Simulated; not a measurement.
# Zr2S: a trial structure relaxed, part 2 of 2

Where does Zr2S go from the start given, structure listed in a database for this formula (Pnnm, No. 58)?

DFT r2SCAN, scalar-relativistic, plane waves, PAW. The steps go on from the part before.

## 3. Full relaxation

The input, input.yaml:

```yaml
crystal:
  lattice:
    - [12.3747980004, 0.0, 0.0]
    - [0.0, 15.3638205904, 0.0]
    - [0.0, 0.0, 3.5363827]
  atoms:
    - { symbol: Zr, position: [0.6558854, 0.47509449, 0.5] }
    - { symbol: Zr, position: [0.3441146, 0.52490551, 0.5] }
    - { symbol: Zr, position: [0.8441146, 0.97509449, 0.0] }
    - { symbol: Zr, position: [0.1558854, 0.02490551, 0.0] }
    - { symbol: Zr, position: [0.57422108, 0.25108326, 0.5] }
    - { symbol: Zr, position: [0.42577892, 0.74891674, 0.5] }
    - { symbol: Zr, position: [0.92577892, 0.75108326, 0.0] }
    - { symbol: Zr, position: [0.07422109, 0.24891674, 0.0] }
    - { symbol: Zr, position: [0.08578737, 0.41842348, 0.5] }
    - { symbol: Zr, position: [0.91421264, 0.58157652, 0.5] }
    - { symbol: Zr, position: [0.41421263, 0.91842348, 0.0] }
    - { symbol: Zr, position: [0.58578737, 0.08157652, 0.0] }
    - { symbol: Zr, position: [0.96609989, 0.10974292, 0.5] }
    - { symbol: Zr, position: [0.03390011, 0.89025708, 0.5] }
    - { symbol: Zr, position: [0.53390011, 0.60974292, 0.0] }
    - { symbol: Zr, position: [0.46609989, 0.39025708, 0.0] }
    - { symbol: Zr, position: [0.2972743, 0.29576685, 0.5] }
    - { symbol: Zr, position: [0.7027257, 0.70423315, 0.5] }
    - { symbol: Zr, position: [0.2027257, 0.79576685, 0.0] }
    - { symbol: Zr, position: [0.7972743, 0.20423315, 0.0] }
    - { symbol: Zr, position: [0.37377407, 0.08085774, 0.5] }
    - { symbol: Zr, position: [0.62622593, 0.91914226, 0.5] }
    - { symbol: Zr, position: [0.12622593, 0.58085774, 0.0] }
    - { symbol: Zr, position: [0.87377407, 0.41914226, 0.0] }
    - { symbol: S, position: [0.9218635, 0.29078963, 0.5] }
    - { symbol: S, position: [0.0781365, 0.70921037, 0.5] }
    - { symbol: S, position: [0.5781365, 0.79078963, 0.0] }
    - { symbol: S, position: [0.4218635, 0.20921037, 0.0] }
    - { symbol: S, position: [0.74665064, 0.0788686, 0.5] }
    - { symbol: S, position: [0.25334936, 0.9211314, 0.5] }
    - { symbol: S, position: [0.75334936, 0.5788686, 0.0] }
    - { symbol: S, position: [0.24665064, 0.4211314, 0.0] }
    - { symbol: S, position: [0.18011532, 0.15175491, 0.5] }
    - { symbol: S, position: [0.81988468, 0.84824509, 0.5] }
    - { symbol: S, position: [0.31988468, 0.65175491, 0.0] }
    - { symbol: S, position: [0.68011532, 0.34824509, 0.0] }
basis:
  ecutwfc: 500
kpoints:
  mp_grid: { grid: [4, 4, 10] }
hamiltonian:
  xc: r2scan
scf:
  occupations: { method: gaussian, width: 0.1 }
output:
  forces: true
  stress: true
  eigenvalues: true
relax:
  adjacent_minimum: "off"
  f_tol: 0.01
  max_steps: 80
  cell: { stress_tol: 0.05 }
```

The run is started by

```bash
> dft run input.yaml --threads 4 --pin off --max-ram 10240MiB --backend cpu --events-out ev --progress --plain --runs-dir out
```

Standard output:

```text
Warning: RAYON_NUM_THREADS=4 ignored (pool sized by the plan → 4); use --threads N
Engine: dft, x86_64-unknown-linux-gnu
Pseudopotentials: kind: paw
Pseudopotential: Zr, paw, valence charge 12, recommended cutoff 500 eV (meta_gga), Zr.paw
Pseudopotential: S, paw, valence charge 6, recommended cutoff 500 eV (meta_gga), S.paw
Functional definition: r2SCAN
  parameter k0 = 0.174
  parameter k1 = 0.065
  parameter a1 = 4.9479
  exchange = r2scan_x(k0 = k0, k1 = k1, a1 = a1)
  correlation = r2scan_c
Crystal: 36 atoms, lattice volume = 672.352 Å³
Basis set: ecut = 500 eV, 17137 PW (Γ), exchange–correlation on 384×480×108 points (64 copies of the dense FFT grid, shifted against one another)
Bands: 216, of which v1, the nominal top of the filled ones, is band 180 counted from 1 (179 counted from 0)
Symmetry: 8 space group operations
Space group: Pnnm (ITA 58), of the structure as read, at distance tolerance 8.8e-5 Å
k-points: 54 of 160
Non-local potential: Zr, projectors of the file, l = 0: 3, l = 1: 2, l = 2: 2, l = 3: 2
Non-local potential: S, projectors of the file, l = 0: 2, l = 1: 2, l = 2: 2
PAW form: soft (Blöchl's): semilocal exchange-correlation on the pseudo side does not see the compensation charge
PAW frozen core: Zr, regenerated for the run's functional (the file was generated under x = pbe(κ = 0.804, μ = 0.2195149727645171), c = pbe(β = 0.06672455060314922))
PAW frozen core: S, regenerated for the run's functional (the file was generated under x = pbe(κ = 0.804, μ = 0.2195149727645171), c = pbe(β = 0.06672455060314922))
PAW one-centre angular grid: Zr, 590 points (default); XC on 160 Gauss nodes
PAW one-centre angular grid: S, 302 points (default); XC on 160 Gauss nodes
Initial density: superposition of atomic densities (neutral atoms: chi_scale 0, normalization atom), corrected by the library's trained network
Initial wavefunctions: pseudopotential atomic-orbital guess
Functional: x = r2scan, c = r2scan; τ floored in thin density (d = 2e-4 eV/Å³)
SCF iter   1: F=—  HF=-111594.455257 eV  |F-HF|=—  |Δ(HF+E_count)|=         —  Δρ=8.35e-3  dr2=5.31e-1  dr2_τ=3.10e-1  ethr=1.77e-3  ⟨swp⟩=6.6  Hψ=48701  notcnv=0  defer=14
preconditioner: auto → Kerker (q_TF=auto, 2.459 Å⁻¹)  [metal: Δε(μ)=0.002 eV  Ē_g=6.955 eV  σ=0.100 eV  W_gap=0.01  n_scr=174 (ndim 8)  ℏωp=18.6 eV  f_vac=0.000  D(μ)=20.56/eV (n_scr^D=148)]
SCF iter   2: F=—  HF=-111595.685342 eV  |F-HF|=—  |Δ(HF+E_count)|=    1.23e0  Δρ=5.50e-3  dr2=2.11e-1  dr2_τ=5.94e-3  ethr=1.48e-4  ⟨swp⟩=2.0  Hψ=23405  notcnv=0  defer=1367
SCF iter   3: F=—  HF=-111595.688693 eV  |F-HF|=—  |Δ(HF+E_count)|=   3.35e-3  Δρ=1.09e-3  dr2=1.30e-2  dr2_τ=3.29e-3  ethr=5.85e-5  ⟨swp⟩=3.0  Hψ=23301  notcnv=0  defer=1367
SCF iter   4: F=—  HF=-111595.689895 eV  |F-HF|=—  |Δ(HF+E_count)|=   1.20e-3  Δρ=4.64e-4  dr2=2.31e-3  dr2_τ=8.51e-5  ethr=3.62e-6  ⟨swp⟩=2.0  Hψ=14196  notcnv=0  defer=1367
SCF iter   5: F=—  HF=-111595.690042 eV  |F-HF|=—  |Δ(HF+E_count)|=   1.47e-4  Δρ=1.31e-4  dr2=2.67e-4  dr2_τ=3.76e-5  ethr=6.42e-7  ⟨swp⟩=2.0  Hψ=14859  notcnv=0  defer=1367
SCF iter   6: F=—  HF=-111595.690066 eV  |F-HF|=—  |Δ(HF+E_count)|=   2.43e-5  Δρ=4.49e-5  dr2=1.93e-5  dr2_τ=1.53e-6  ethr=7.43e-8  ⟨swp⟩=2.1  Hψ=14265  notcnv=0  defer=1367
SCF iter   7: F=—  HF=-111595.689606 eV  |F-HF|=—  |Δ(HF+E_count)|=   4.60e-4  Δρ=1.26e-5  dr2=1.60e-6  dr2_τ=9.91e-8  ethr=5.36e-9  ⟨swp⟩=2.0  Hψ=19358  notcnv=0  defer=1367
SCF iter   8: F=—  HF=-111595.689606 eV  |F-HF|=—  |Δ(HF+E_count)|=   5.17e-7  Δρ=4.32e-6  dr2=4.61e-7  dr2_τ=3.99e-8  ethr=4.45e-10  ⟨swp⟩=2.0  Hψ=20018  notcnv=0  defer=1367
SCF iter   9: F=-111595.689607 eV  HF=-111595.689607 eV  |F-HF|=3.77e-9  |Δ(HF+E_count)|=   2.69e-8  Δρ=1.52e-6  dr2=2.45e-8  dr2_τ=9.64e-10  ethr=2.78e-11  ⟨swp⟩=10.7  Hψ=48317  notcnv=0
SCF 1 converged in 9 iterations: F = -111595.689607 eV  dr2 = 2.45e-8
relax step   1: F+E_penalty+E_count = -111595.68960651 eV  Δ(F+E_penalty+E_count) = +0.000e0 eV  max|allowed force component| = 2.581e-2 eV/Å  Δτ_max = 0.0000 Å  P = -0.013 GPa  Ω = 672.352 Å³  (9 SCF iters, dr2 threshold 1.00e-7 eV, accepted)
[... 15 lines left out ...]
relax step   2: F+E_penalty+E_count = -111595.68794866 eV  Δ(F+E_penalty+E_count) = +1.658e-3 eV  max|allowed force component| = 5.789e-2 eV/Å  Δτ_max = 0.0145 Å  P = +0.040 GPa  Ω = 672.024 Å³  energy of the carried Pulay correction = +1.624e-4 eV  (8 SCF iters, dr2 threshold 4.16e-8 eV, rejected (line search))
[... 14 lines left out ...]
relax step   3: F+E_penalty+E_count = -111595.69008184 eV  Δ(F+E_penalty+E_count) = -4.753e-4 eV  max|allowed force component| = 7.357e-3 eV/Å  Δτ_max = 0.0061 Å  P = -0.014 GPa  Ω = 672.327 Å³  energy of the carried Pulay correction = +1.244e-5 eV  (9 SCF iters, accepted)
[... 9 lines left out ...]
relax step   4: F+E_penalty+E_count = -111595.69007781 eV  Δ(F+E_penalty+E_count) = +4.033e-6 eV  max|allowed force component| = 7.358e-3 eV/Å  Δτ_max = 0.0000 Å  P = -0.014 GPa  Ω = 672.327 Å³  stress off target by 1.67e-2 GPa  SCF on the basis re-selected at this cell (its energy is not comparable with the rows above)  (4 SCF iters)
basis re-selected at this cell: Δ(F+E_penalty+E_count) = +4.033e-6 eV, ΔP = +0.000 GPa vs the last step (what re-selecting the basis moved, of the pressure what is left beyond the Pulay correction that the steps carried, after the strain that the cell walked since its last selection, with what the two solves' SCF thresholds leave and, on support functions, any second-order correction that the steps lacked; it is no measure of the basis error at this ecutwfc). This SCF's stress stands 1.67e-2 GPa from its target on what of the cell is left free (relax.cell.stress_tol is 5.00e-2 GPa) and its largest allowed force component is 7.36e-3 eV/Å (relax.f_tol is 1.00e-2 eV/Å): within both
SCF converged after 4 iterations
Free energy (F): -111595.690078 eV
Harris-Foulkes:  -111595.690078 eV  (|F-HF|=2.91e-11)
Internal energy: -111595.588867 eV  (E = F + TS)
E sigma→0 (E₀):  -111595.639472 eV
Entropy (-TS):   -0.101211 eV (-2.811 meV/atom)
Fermi energy:    14.976253 eV
--- Per-component energies (eV) ---
  E_band       = -1929.910966
  E_kinetic    = 9333.409855
  E_local      = -15060.968328  (includes V_loc(G=0)·N_el)
  E_nonlocal   = 2242.058502
  E_hartree    = 4727.290227
  E_xc         = -4869.112381
  E_vxc        = -6243.158798  (∫ρ·V_xc dr)
  E_paw        = -78620.497526  (= ΣΔE_a)
  E_vpaw       = -2007.275967  (= ΣTr[D̂ρ^β])
  E_aug_tail   = 0.000238  (compensation charges beyond the density's cutoff)
  E_vtau       = 351.443125  (kinetic-family band-sum trace: ∫τ·v_τ [+ j·A + Jᵃ·Aᵃ] dr)
  E_ewald      = -29342.498453
  E_core_change = -5.271001  (= ΣΔE_core)
  E_smearing   = -0.101211  (= −TS)
  E_closure    = -0.000000  (closes the sum)
  Σ components = -111595.690078   (vs F -111595.690078, Δ=0.00e0)
--- Forces (eV/Å), atoms counted from 1 ---
  atom   1  Zr     0.00031982    -0.00024007     0.00000000
  atom   2  Zr    -0.00031982     0.00024007    -0.00000000
  atom   3  Zr    -0.00031982    -0.00024007     0.00000000
  atom   4  Zr     0.00031982     0.00024007    -0.00000000
  atom   5  Zr     0.00021745     0.00101498     0.00000000
  atom   6  Zr    -0.00021745    -0.00101498    -0.00000000
  atom   7  Zr    -0.00021745     0.00101498    -0.00000000
  atom   8  Zr     0.00021745    -0.00101498     0.00000000
  atom   9  Zr    -0.00142476     0.00055063     0.00000000
  atom  10  Zr     0.00142476    -0.00055063    -0.00000000
  atom  11  Zr     0.00142476     0.00055063    -0.00000000
  atom  12  Zr    -0.00142476    -0.00055063     0.00000000
  atom  13  Zr    -0.00215147     0.00333689    -0.00000000
  atom  14  Zr     0.00215147    -0.00333689     0.00000000
  atom  15  Zr     0.00215147     0.00333689    -0.00000000
  atom  16  Zr    -0.00215147    -0.00333689     0.00000000
  atom  17  Zr     0.00367980     0.00317333    -0.00000000
  atom  18  Zr    -0.00367980    -0.00317333     0.00000000
  atom  19  Zr    -0.00367980     0.00317333    -0.00000000
  atom  20  Zr     0.00367980    -0.00317333     0.00000000
  atom  21  Zr     0.00056815     0.00025216    -0.00000000
  atom  22  Zr    -0.00056815    -0.00025216     0.00000000
  atom  23  Zr    -0.00056815     0.00025216     0.00000000
  atom  24  Zr     0.00056815    -0.00025216    -0.00000000
  atom  25  S      0.00051151    -0.00028834    -0.00000000
  atom  26  S     -0.00051151     0.00028834     0.00000000
  atom  27  S     -0.00051151    -0.00028834    -0.00000000
  atom  28  S      0.00051151     0.00028834     0.00000000
  atom  29  S      0.00064051     0.00735804     0.00000000
  atom  30  S     -0.00064051    -0.00735804    -0.00000000
  atom  31  S     -0.00064051     0.00735804    -0.00000000
  atom  32  S      0.00064051    -0.00735804     0.00000000
  atom  33  S      0.00134232     0.00049099    -0.00000000
  atom  34  S     -0.00134232    -0.00049099     0.00000000
  atom  35  S     -0.00134232     0.00049099     0.00000000
  atom  36  S      0.00134232    -0.00049099    -0.00000000
  max |Σ_I F_I| component: 1.41e-18 eV/Å
--- Stress (GPa, compression-positive) ---
       -0.015361       0.000000      -0.000000
        0.000000      -0.016666       0.000000
       -0.000000       0.000000      -0.011206
  P = ⅓ Tr σ = -0.0144 GPa (-0.144 kbar)
--- Band table (eV; the first three rows and the last of 54) ---
  k-point 0: bands = ["-35.6987", "-35.6944", "-35.6853", "-35.6836", "-35.6651", "-35.6606", "-35.6588", "-35.6505", "-35.6483", "-35.6462", "-35.6452", "-35.6432", "-35.5121", "-35.5108", "-35.5076", "-35.5070", "-35.3041", "-35.3037", "-35.2974", "-35.2971", "-35.1584", "-35.1579", "-35.1555", "-35.1550", "-13.4577", "-13.4383", "-13.4120", "-13.3972", "-13.3951", "-13.3721", "-13.3260", "-13.3170", "-13.2896", "-13.2608", "-13.2467", "-13.2422", "-13.2157", "-13.1912", "-13.1614", "-13.1448", "-13.1386", "-13.1375", "-13.1263", "-13.1021", "-13.1015", "-13.0971", "-13.0787", "-13.0497", "-13.0473", "-13.0463", "-13.0346", "-13.0222", "-13.0141", "-13.0122", "-13.0076", "-13.0075", "-13.0074", "-12.9970", "-12.9613", "-12.9607", "-12.9397", "-12.9322", "-12.9185", "-12.8957", "-12.8887", "-12.8772", "-12.8709", "-12.8702", "-12.8455", "-12.8452", "-12.8336", "-12.7866", "-12.6871", "-12.6801", "-12.6800", "-12.6793", "-12.5987", "-12.5879", "-12.5874", "-12.5696", "-12.5586", "-12.5352", "-12.5351", "-12.5065", "-12.4954", "-12.4758", "-12.4721", "-12.4227", "-12.3712", "-12.3651", "-12.3224", "-12.3182", "-12.2828", "-12.2797", "-12.2696", "-12.2667", "-0.9924", "-0.7143", "-0.6736", "-0.6419", "-0.5195", "-0.4226", "-0.3923", "-0.2429", "-0.2362", "-0.1695", "-0.0377", "-0.0013", "7.5537", "7.7008", "7.7447", "7.8610", "7.9367", "8.1479", "8.1775", "8.2742", "8.3082", "8.3172", "8.4067", "8.6074", "8.7195", "8.9770", "9.1466", "9.2482", "9.2697", "9.4579", "9.5236", "9.6892", "9.7080", "9.7163", "9.8253", "9.8884", "9.9047", "9.9737", "10.1286", "10.1531", "10.1888", "10.3103", "10.3170", "10.3360", "10.5986", "10.8355", "10.8527", "10.8535", "11.5956", "11.9950", "12.3876", "12.4416", "12.4892", "12.5207", "12.6694", "12.8043", "12.8341", "12.8716", "12.9157", "13.0344", "13.1849", "13.2923", "13.3133", "13.4563", "13.5089", "13.6223", "13.6508", "13.6929", "14.1116", "14.2106", "14.2262", "14.2977", "14.4546", "14.5842", "14.8422", "14.8531", "14.8808", "14.8875", "14.9426", "15.0806", "15.0843", "15.2621", "15.2980", "15.4129", "15.4704", "15.4736", "15.5435", "15.5526", "15.5567", "15.6304", "15.7199", "15.7916", "15.8361", "15.8440", "15.8497", "15.8837", "15.8934", "15.9728", "16.0300", "16.2242", "16.2647", "16.3095", "16.3694", "16.4034", "16.4102", "16.4872", "16.4891", "16.5652", "16.5670", "16.6273", "16.7396", "16.8140", "16.8225", "16.8695", "16.9665", "17.0024", "17.0066", "17.1227", "17.1437", "17.2906"]
[... 3 lines left out ...]
--- Relaxed structure (3 steps of the walk, 2 accepted, 1 SCFs on fresh bases) ---
  F+E_penalty+E_count = -111595.69007781 eV   max|allowed force component| = 7.358e-3 eV/Å   (the final SCF, on the basis selected at the relaxed cell)
  cell:  # Å, volume = 672.3268 Å³
    - [12.372894527406983, 0.0, 0.0]
    - [0.0, 15.361173178924206, 0.0]
    - [0.0, 0.0, 3.5374042862052373]
  atoms:
    - { symbol: Zr, position: [0.6559616734780765, 0.4750606415661476, 0.5000000000000001] }
    - { symbol: Zr, position: [0.3440383265219235, 0.5249393584338525, 0.5000000000000001] }
    - { symbol: Zr, position: [0.8440383265219236, 0.9750606415661476, 0.0] }
    - { symbol: Zr, position: [0.1559616734780764, 0.02493935843385242, 0.0] }
    - { symbol: Zr, position: [0.5747070757833154, 0.25103234483046066, 0.5000000000000001] }
    - { symbol: Zr, position: [0.4252929242166847, 0.7489676551695394, 0.5000000000000001] }
    - { symbol: Zr, position: [0.9252929242166847, 0.7510323448304607, 0.0] }
    - { symbol: Zr, position: [0.07470707578331523, 0.24896765516953936, 0.0] }
    - { symbol: Zr, position: [0.08588680392889621, 0.41845608203224005, 0.5000000000000001] }
    - { symbol: Zr, position: [0.9141131960711039, 0.5815439179677602, 0.5000000000000001] }
    - { symbol: Zr, position: [0.41411319607110375, 0.9184560820322399, 0.0] }
    - { symbol: Zr, position: [0.5858868039288962, 0.08154391796776002, 0.0] }
    - { symbol: Zr, position: [0.9662093263212753, 0.10964743198997932, 0.5000000000000001] }
    - { symbol: Zr, position: [0.03379067367872481, 0.8903525680100207, 0.5000000000000001] }
    - { symbol: Zr, position: [0.533790673678725, 0.6096474319899794, 0.0] }
    - { symbol: Zr, position: [0.46620932632127515, 0.39035256801002066, 0.0] }
    - { symbol: Zr, position: [0.2974077690495346, 0.29570742928123994, 0.5000000000000001] }
    - { symbol: Zr, position: [0.7025922309504654, 0.7042925707187603, 0.5000000000000001] }
    - { symbol: Zr, position: [0.20259223095046533, 0.7957074292812398, 0.0] }
    - { symbol: Zr, position: [0.7974077690495347, 0.20429257071876014, 0.0] }
    - { symbol: Zr, position: [0.3739490490508359, 0.08096769040986866, 0.5000000000000001] }
    - { symbol: Zr, position: [0.626050950949164, 0.9190323095901314, 0.5000000000000001] }
    - { symbol: Zr, position: [0.1260509509491639, 0.5809676904098688, 0.0] }
    - { symbol: Zr, position: [0.873949049050836, 0.4190323095901314, 0.0] }
    - { symbol: S, position: [0.9222275506165357, 0.2907105373712893, 0.5000000000000001] }
    - { symbol: S, position: [0.07777244938346431, 0.7092894626287107, 0.5000000000000001] }
    - { symbol: S, position: [0.5777724493834645, 0.7907105373712895, 0.0] }
    - { symbol: S, position: [0.4222275506165356, 0.20928946262871073, 0.0] }
    - { symbol: S, position: [0.746740149523686, 0.07893309796645347, 0.5000000000000001] }
    - { symbol: S, position: [0.25325985047631405, 0.9210669020335467, 0.5000000000000001] }
    - { symbol: S, position: [0.7532598504763142, 0.5789330979664534, 0.0] }
    - { symbol: S, position: [0.24674014952368586, 0.4210669020335465, 0.0] }
    - { symbol: S, position: [0.18025839128742815, 0.1517227595545445, 0.5000000000000001] }
    - { symbol: S, position: [0.8197416087125717, 0.8482772404454556, 0.5000000000000001] }
    - { symbol: S, position: [0.31974160871257173, 0.6517227595545445, 0.0] }
    - { symbol: S, position: [0.6802583912874283, 0.34827724044545555, 0.0] }
```

It took 16 min on 4 threads of Intel Xeon 6975P-C (Granite Rapids), shared host; peak memory 9.1 GiB.

Step by step:

| step | energy from step 1 (eV/cell) | largest force component (eV/Å) | pressure (GPa) | volume (Å³) |
| --- | --- | --- | --- | --- |
| 1 | 0.0000 | 0.0258 | -0.01 | 672.35 |
| 2 | 0.0017 | 0.0579 | 0.04 | 672.02 |
| 3 | -0.0005 | 0.0074 | -0.01 | 672.33 |
| 4 | -0.0005 | 0.0074 | -0.01 | 672.33 |

Step 1 is the start. Step 4 repeats the geometry before it on a plane-wave basis chosen anew for that cell, so its energy need not be comparable with the rows above. Step 2 was tried and not accepted.

|  | before | after | change |
| --- | --- | --- | --- |
| a (Å) | 12.375 | 12.373 | 0.0 % |
| b (Å) | 15.364 | 15.361 | 0.0 % |
| c (Å) | 3.536 | 3.537 | 0.0 % |
| volume (Å³/atom) | 18.68 | 18.68 | 0.0 % |
| shortest distance (Å) | 2.632 | 2.631 | 0.0 % |
| space group (0.01 Å) | Pnnm | Pnnm | same |

The run keeps the 8 symmetry operations of the start, so it could not have lowered the symmetry.

## 4. Results

The summary covers parts 1 to 2.

Formation energies count from the elements, computed with the same settings in runs not shown here.

| quantity | value |
| --- | --- |
| cell | a = 12.373 Å, b = 15.361 Å, c = 3.537 Å, α = 90.00°, β = 90.00°, γ = 90.00° |
| space group | Pnnm (No. 58) |
| volume | 18.68 Å³/atom |
| gap on the mesh | none (metal) |
| formation energy from the elements | -1.258 eV/atom |

What this shows: The space group stayed Pnnm, and from the first guess the volume stayed at 18.68 Å³/atom. With -1.26 eV/atom it lies under the elements, which doesn't yet make it stable against other compounds of them.
